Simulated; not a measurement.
# CoMo: the effect of functional

Crystal: CoMo.

```xyz
2
Lattice="2.7478 0.0000 0.0000 -1.3739 2.3796 0.0000 0.0000 0.0000 4.2657" Properties=species:S:1:pos:R:3 pbc="T T T"
Mo    0.0000    1.5864    0.0000
Co    1.3739    0.7932    2.1328
```

The cell comes from a database or a generator and needn't be the stable form of this composition.

The cell isn't the ideal one: volume scaled by 1.06.

Alike in all runs:

```yaml
Program: an electronic-structure code
Task: single point
Potentials_or_basis: built-in PAW
k_mesh: 11 × 11 × 7
Occupations: fermi-dirac, width 0.05 eV
Spin: collinear spin, ferromagnetic start
Starting_moments: "[1.0, 2.0] μB"
```

One run gave: pressure -24.3 GPa; moment 0.51 μB. Which functional did it use?
A. LDA
B. PBEsol
C. r2SCAN

A.

| functional | cutoff | pressure (GPa) | moment (μB) |
| --- | --- | --- | --- |
| LDA | 420 eV (not typed: the program's choice for these potentials) | -24.3 | 0.51 |
| PBEsol | 420 eV (not typed: the program's choice for these potentials) | -18.7 | 0.60 |
| r2SCAN | 500 eV (not typed: the program's choice for these potentials) | -11.4 | 1.24 |

Caveats: the PAW data sets come from PBE, with cores solved anew for the run's functional, which leaves a small shift of forces and pressure; the magnetic or orbital state may not be the lowest (some runs).

Runs at the PBE level aren't shown here.

Wall-clock times with 2 atoms in the input: PBEsol single point, 31 s; LDA single point, 53 s; r2SCAN single point, 90 s. They ran on 2 threads of Intel Xeon at 2.5 GHz (Skylake/Cascade Lake). This isn't a like-for-like benchmark. The hosts were shared, so the times are rough. The program was a development build.
